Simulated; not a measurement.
# C3H8ClNSi: one molecule under many settings

How do the results and run time of C3H8ClNSi respond when the settings are drawn wide?

Program: an electronic-structure code, Gaussian basis. Level of theory: the settings change from run to run. These are calculated values, not measurements.

## Step 1: The geometry

The geometry comes from an earlier relaxation with PBE0-D4 in a triple-zeta def2 set; it is a stationary point, not always the lowest conformer.

SMILES `C=CN(C)[SiH2]Cl`, 14 atoms, charge 0, spin multiplicity 1.

Atoms are counted from 1 here; the program's logs count them from 0.

Bond lengths: C1–C2 1.333 Å, C1–H7 1.082 Å, C1–H8 1.081 Å, C2–N3 1.385 Å, C2–H9 1.087 Å, N3–C4 1.447 Å, N3–Si5 1.715 Å, C4–H10 1.091 Å, C4–H11 1.096 Å, C4–H12 1.095 Å, Si5–Cl6 2.063 Å, Si5–H13 1.478 Å, Si5–H14 1.478 Å. Angles: C2–C1–H7 123.1°, C2–C1–H8 119.4°, H7–C1–H8 117.5°, C1–C2–N3 126.7°, C1–C2–H9 119.6°, N3–C2–H9 113.7°, C2–N3–C4 117.3°, C2–N3–Si5 121.4°, C4–N3–Si5 120.3°, N3–C4–H10 109.9°, N3–C4–H11 111.5°, N3–C4–H12 110.4°, H10–C4–H11 108.4°, H10–C4–H12 108.3°, H11–C4–H12 108.3°, N3–Si5–Cl6 113.2°, N3–Si5–H13 108.6°, N3–Si5–H14 107.9° and more.

## Step 2: HSE06/aug-cc-pVTZ

This run has the search for lower states set to light.

in.yaml

```yaml
crystal:
  periodic: [false, false, false]
  atoms:
    - {symbol: C, position_ang: [-0.208112, -2.182061, -0.046786]}
    - {symbol: C, position_ang: [-0.620399, -0.977632, 0.349736]}
    - {symbol: N, position_ang: [-0.125376, 0.245999, -0.070213]}
    - {symbol: C, position_ang: [0.960622, 0.230025, -1.026040]}
    - {symbol: Si, position_ang: [-0.562879, 1.705539, 0.717783]}
    - {symbol: Cl, position_ang: [0.734531, 2.233027, 2.232524]}
    - {symbol: H, position_ang: [0.601624, -2.327803, -0.749222]}
    - {symbol: H, position_ang: [-0.696810, -3.064076, 0.342246]}
    - {symbol: H, position_ang: [-1.434674, -0.897224, 1.064847]}
    - {symbol: H, position_ang: [1.230314, 1.251308, -1.299075]}
    - {symbol: H, position_ang: [1.848412, -0.263835, -0.615934]}
    - {symbol: H, position_ang: [0.660727, -0.301663, -1.934637]}
    - {symbol: H, position_ang: [-0.506780, 2.807640, -0.265353]}
    - {symbol: H, position_ang: [-1.894001, 1.511556, 1.329023]}
basis:
  gaussian: {orbitals: aug-cc-pVTZ}
hamiltonian: {xc: {name: HSE06}}
scf: {lower_state_search: light}
output: {forces: true}
```

Command:

```
$ dft run in.yaml --threads 2 --pin off --events-out ev --progress --plain --max-ram 31744MiB --backend cuda --devices 0, --max-vram 18GiB
```

What it wrote, cut to the lines that bear on the results:

```text
Functional definition: HSE06
  name "HSE06"
  cite "Heyd, Scuseria & Ernzerhof, J. Chem. Phys. 118, 8207 (2003) doi:10.1063/1.1564060"
  cite "Krukau, Vydrov, Izmaylov & Scuseria, J. Chem. Phys. 125, 224106 (2006) doi:10.1063/1.2404663"
  cite "Heyd & Scuseria, J. Chem. Phys. 120, 7274 (2004) doi:10.1063/1.1668634"
  cite "Ernzerhof & Perdew, J. Chem. Phys. 109, 3313 (1998) doi:10.1063/1.476928"
  cite "Perdew, Burke & Ernzerhof, Phys. Rev. Lett. 77, 3865 (1996) doi:10.1103/PhysRevLett.77.3865"
  parent pbe
[...]
  # The whole range is PBE's own exchange, as in plane waves. The composition of these papers is wPBEh.
[...]
2038 factors; their error is unknown
187 factors; integrals over basis functions are off by at most 1.2e-6 eV
[...]
mean field -25121.90203302 eV, -923.2128714769 hartree, gradient 5.2e-5 eV, S^2 0.000000; 0 other end points of the search recorded, 0 dependent functions left out
[...]
reference -25121.90211104 eV, -923.2128743440 hartree; 32, 32 occupied and 436, 436 virtual orbitals, 2038 factors
Total energy: -25121.90211104 eV, -923.2128743440 hartree
Atom 0 at    -0.208112    -2.182061    -0.046786 Å, force     0.016199    -0.068629    -0.018968 eV/Å
Atom 1 at    -0.620399    -0.977632     0.349736 Å, force    -0.034649     0.013578     0.027690 eV/Å
Atom 2 at    -0.125376     0.245999    -0.070213 Å, force     0.032348    -0.143671    -0.077365 eV/Å
Atom 3 at     0.960622     0.230025    -1.026040 Å, force     0.041973     0.000977    -0.039833 eV/Å
Atom 4 at    -0.562879     1.705539     0.717783 Å, force    -0.148811     0.076923    -0.059191 eV/Å
Atom 5 at     0.734531     2.233027     2.232524 Å, force     0.133793     0.070572     0.171737 eV/Å
Atom 6 at     0.601624    -2.327803    -0.749222 Å, force    -0.013283     0.000926     0.010741 eV/Å
Atom 7 at    -0.696810    -3.064076     0.342246 Å, force     0.004607     0.014127    -0.003338 eV/Å
Atom 8 at    -1.434674    -0.897224     1.064847 Å, force     0.014640    -0.006966    -0.012060 eV/Å
Atom 9 at     1.230314     1.251308    -1.299075 Å, force     0.000808    -0.015352    -0.002172 eV/Å
Atom 10 at     1.848412    -0.263835    -0.615934 Å, force    -0.009479     0.005574    -0.009204 eV/Å
Atom 11 at     0.660727    -0.301663    -1.934637 Å, force     0.005436     0.007073     0.012719 eV/Å
Atom 12 at    -0.506780     2.807640    -0.265353 Å, force     0.003178     0.043049    -0.030157 eV/Å
Atom 13 at    -1.894001     1.511556     1.329023 Å, force    -0.046759     0.001817     0.029402 eV/Å
Dipole moment:    -0.068395     0.001926    -0.299116 e Å
```

Wall time 6 s (1 × H100 (card shared with other runs) with 2 threads, shared host); peak host memory 1.2 GiB.

Largest force 0.229 eV/Å, dipole 1.47 D.

## Step 3: PBE/6-31G*

This run has D3(BJ) with three-body dispersion.

in.yaml: that of step 2 with these lines changed.

```diff
@@ -18,5 +18,3 @@
 basis:
-  gaussian: {orbitals: aug-cc-pVTZ}
-hamiltonian: {xc: {name: HSE06}}
-scf: {lower_state_search: light}
-output: {forces: true}
+  gaussian: {orbitals: "6-31G*"}
+hamiltonian: {xc: {name: PBE}, dispersion: d3bjatm}
```

Command:

```
$ dft run in.yaml --threads 2 --pin off --events-out ev --progress --plain --max-ram 31744MiB --backend cpu
```

What it wrote:

```text
Functional definition: PBE
  name "PBE"
  cite "Perdew, Burke & Ernzerhof, Phys. Rev. Lett. 77, 3865 (1996) doi:10.1103/PhysRevLett.77.3865"
  parent pbe
  parameter kappa = 0.804
  parameter beta = 0.06672455060314922
  exchange = pbe_x(kappa = kappa, mu = beta*pi^2/3)
  correlation = pbe_c(beta = beta)
1462 factors; their error is unknown
mean field evaluation 1: about -25106.7621 eV, gradient 6.3e1 eV
mean field evaluation 2: about -25079.9304 eV, gradient 1.2e2 eV
mean field evaluation 4: about -25116.1168 eV, gradient 1.1e1 eV
mean field evaluation 8: about -25116.4007 eV, gradient 9.2e-2 eV
mean field evaluation 16: about -25116.2959 eV, gradient 2.5e-4 eV
mean field -25116.29594646 eV, -923.0068515957 hartree, gradient 4.1e-5 eV, S^2 0.000000; 0 other end points of the search recorded, 0 dependent functions left out
reference -25116.29597957 eV, -923.0068528122 hartree; 32, 32 occupied and 82, 82 virtual orbitals, 1462 factors
Total energy: -25116.66541557 eV, -923.0204293351 hartree
```

Wall time 1.4 s (2 threads, shared host).

## Step 4: BHLYP/def2-TZVPP

Options: D3(BJ) with three-body dispersion.

in.yaml: that of step 3 with these lines changed.

```diff
@@ -18,3 +18,3 @@
 basis:
-  gaussian: {orbitals: "6-31G*"}
-hamiltonian: {xc: {name: PBE}, dispersion: d3bjatm}
+  gaussian: {orbitals: def2-TZVPP}
+hamiltonian: {xc: {name: BHLYP}, dispersion: d3bjatm}
```

Launched as before.

What it wrote:

```text
Functional definition: BHLYP
  name "BHLYP"
  cite "Becke, J. Chem. Phys. 98, 1372 (1993) doi:10.1063/1.464304"
  cite "Becke, Phys. Rev. A 38, 3098 (1988) doi:10.1103/PhysRevA.38.3098"
  cite "Lee, Yang & Parr, Phys. Rev. B 37, 785 (1988) doi:10.1103/PhysRevB.37.785"
  parameter a = 0.5
  exchange = (1 - a)*b88_x + a*exact_x
  correlation = lyp_c
1958 factors; their error is unknown
mean field evaluation 1: about -25126.2790 eV, gradient 5.3e1 eV
mean field evaluation 2: about -25126.8303 eV, gradient 5.0e1 eV
mean field evaluation 4: about -25132.6024 eV, gradient 3.2e0 eV
mean field evaluation 8: about -25132.6269 eV, gradient 5.5e-2 eV
mean field evaluation 16: about -25132.7674 eV, gradient 1.5e-4 eV
mean field -25132.76741188 eV, -923.6121667850 hartree, gradient 3.8e-5 eV, S^2 0.000000; 0 other end points of the search recorded, 0 dependent functions left out
reference -25132.76762855 eV, -923.6121747473 hartree; 32, 32 occupied and 288, 288 virtual orbitals, 1958 factors
Total energy: -25133.27816495 eV, -923.6309366141 hartree
```

Run time: 6.5 s. Hardware: 2 threads, shared host; peak memory 0.87 GiB.

## Step 5: wB97X/6-31++G**

Options: multiplicity 3, atoms shaken by 0.15 Å, a point charge of -1.00 e beside it.

in.yaml

```yaml
crystal:
  periodic: [false, false, false]
  atoms:
    - {symbol: C, position_ang: [-0.371138, -2.366293, -0.171306]}
    - {symbol: C, position_ang: [-0.675990, -1.032224, 0.420925]}
    - {symbol: N, position_ang: [-0.298525, 0.202235, -0.036733]}
    - {symbol: C, position_ang: [0.922053, 0.001426, -1.231893]}
    - {symbol: Si, position_ang: [-0.601800, 1.872073, 0.465730]}
    - {symbol: Cl, position_ang: [0.941178, 2.137431, 2.074374]}
    - {symbol: H, position_ang: [0.784790, -2.485975, -0.652401]}
    - {symbol: H, position_ang: [-0.743531, -2.898008, 0.008158]}
    - {symbol: H, position_ang: [-1.425759, -0.915445, 1.206572]}
    - {symbol: H, position_ang: [1.290128, 1.373895, -1.431875]}
    - {symbol: H, position_ang: [1.734424, -0.186529, -0.566476]}
    - {symbol: H, position_ang: [0.758154, -0.235301, -1.985633]}
    - {symbol: H, position_ang: [-0.563144, 2.932619, -0.420496]}
    - {symbol: H, position_ang: [-1.925564, 1.406691, 1.290863]}
basis:
  gaussian: {orbitals: "6-31++G**", point_charges: [{charge: -1.00, position_ang: [5.132, 0.067, 0.343]}]}
magnetization: {spin_polarized: true, initial_magnetization: 2}
hamiltonian: {xc: {name: wB97X}}
output: {forces: true}
```

The command is unchanged.

What it wrote, cut to the lines that bear on the results:

```text
Functional definition: wB97X
  name "wB97X"
  cite "Chai & Head-Gordon, J. Chem. Phys. 128, 084106 (2008) doi:10.1063/1.2834918"
  cite "Becke, J. Chem. Phys. 107, 8554 (1997) doi:10.1063/1.475007"
[...]
  # The coefficients of nought are those of the uniform gas.
[...]
      + exact_x_lr(omega)
[...]
      + integral(e_c_pw_opposite_spin*poly(b97_u_opposite, 1, cos1, cos2, cos3, cos4))
1518 factors; integrals over basis functions are off by at most 1.3e-3 eV
429 factors; integrals over basis functions are off by at most 1.6e-5 eV
[...]
mean field -25113.89769031 eV, -922.9187173077 hartree, gradient 5.4e-5 eV, S^2 2.007713; 0 other end points of the search recorded, 0 dependent functions left out
[...]
reference -25113.89762825 eV, -922.9187150269 hartree; 33, 31 occupied and 137, 139 virtual orbitals, 1518 factors
Total energy: -25113.89762825 eV, -922.9187150269 hartree
[...]
Atom 4 at    -0.601800     1.872073     0.465730 Å, force    -0.197806    -4.971316     4.627893 eV/Å
Atom 5 at     0.941178     2.137431     2.074374 Å, force    -1.431516     0.317138    -1.452153 eV/Å
Atom 6 at     0.784790    -2.485975    -0.652401 Å, force    -3.517913    -0.031475     1.716976 eV/Å
Atom 7 at    -0.743531    -2.898008     0.008158 Å, force   -31.760345   -45.666787    14.879011 eV/Å
Atom 8 at    -1.425759    -0.915445     1.206572 Å, force     0.159743    -0.581842     0.152814 eV/Å
Atom 9 at     1.290128     1.373895    -1.431875 Å, force    -1.217446    -4.133034     0.387175 eV/Å
Atom 10 at     1.734424    -0.186529    -0.566476 Å, force     0.990643    -1.243722    -0.398531 eV/Å
Atom 11 at     0.758154    -0.235301    -1.985633 Å, force    -5.390350    -8.191904   -21.978477 eV/Å
Atom 12 at    -0.563144     2.932619    -0.420496 Å, force     0.066498     1.457128    -1.409351 eV/Å
Atom 13 at    -1.925564     1.406691     1.290863 Å, force     1.263692     1.471905    -0.928702 eV/Å
Dipole moment:     0.189816    -0.020094    -0.682041 e Å
```

Wall time 21 s (2 threads, shared host); peak memory 1 GiB.

Largest force 60.402 eV/Å, dipole 3.40 D, ⟨S²⟩ 2.008.

(Continued in part 2 of 2.)

Hardware for the timed runs behind this: 2 threads (processor not recorded), plus one NVIDIA H100 GPU for one of the runs. Some GPUs were shared with other jobs. The program was a development build.
